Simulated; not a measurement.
# Pr²⁺ in [Xe] 4f3: an all-electron calculation

Aim: the levels, the sizes of the orbitals and the parts of the energy of the praseodymium ion Pr2+.

Program: a radial shooting solver on a logarithmic mesh, Libxc functionals. Level of theory: scalar-relativistic Kohn-Sham, TASK exchange with Perdew-Wang LDA correlation, spin-polarised, spherical densities, finite nucleus; open shells are filled with parallel spins first. These are calculated values, not measurements, unless marked.

### Step 1. What is computed

| Quantity | Value |
| --- | --- |
| element | praseodymium (Z = 59) |
| charge | +2 |
| electrons | 57 |
| configuration | [Xe] 4f3 |
| nuclear rms radius | 4.8919 fm |

The outer shells:

Pr²⁺
```
[Xe] core
4f [↑ ][↑ ][↑ ][  ][  ][  ][  ]
```

### Step 2. The calculation

The run's settings:

```text
Z 59
configuration [Xe] 4f3
relativity scalar-relativistic
functional task,pw
spin polarised
nucleus finite rms 4.8919 fm
c 137.035999084
```

Launch:

```bash
$ python run_ks.py task.json out
```

All runs below come from this command, one after another.

**Question.** What will this run give?

As calculated:

```
                        quantity                     value
                    total energy        -9235.7397 hartree
exchange-correlation share of it                    2.32 %
                            −T/E                    1.0619
          highest occupied level         4f up, -13.683 eV
    most extended occupied level  5p down, <r> = 1.76 bohr
 radius at density 0.001 e/bohr³                 3.58 bohr
    maxima of the radial density                         4
         ionisation energy, NIST          21.624 (exp.) eV
```

The radial density shows 4 maxima for 5 occupied principal shells; where shells overlap, one shows as a shoulder or not at all. −T/E is 1.062: with relativity the kinetic term as defined here no longer equals −E. Minus the highest eigenvalue, 13.683 eV, is 63 % of the tabulated ionisation energy (21.624 eV); the potential of a semilocal functional falls off too fast, so its top eigenvalue is too shallow. Open shells are spherical and high-spin; term and fine-structure splittings are not resolved. Spin-orbit splitting is averaged out at the scalar-relativistic level.

**Sources of the measured values.**

From NIST: ionisation energy of Pr²⁺ 21.6237 ± 0.0025 eV.

The run behind this took 0.24 s (wall time) on one thread (processor not recorded).
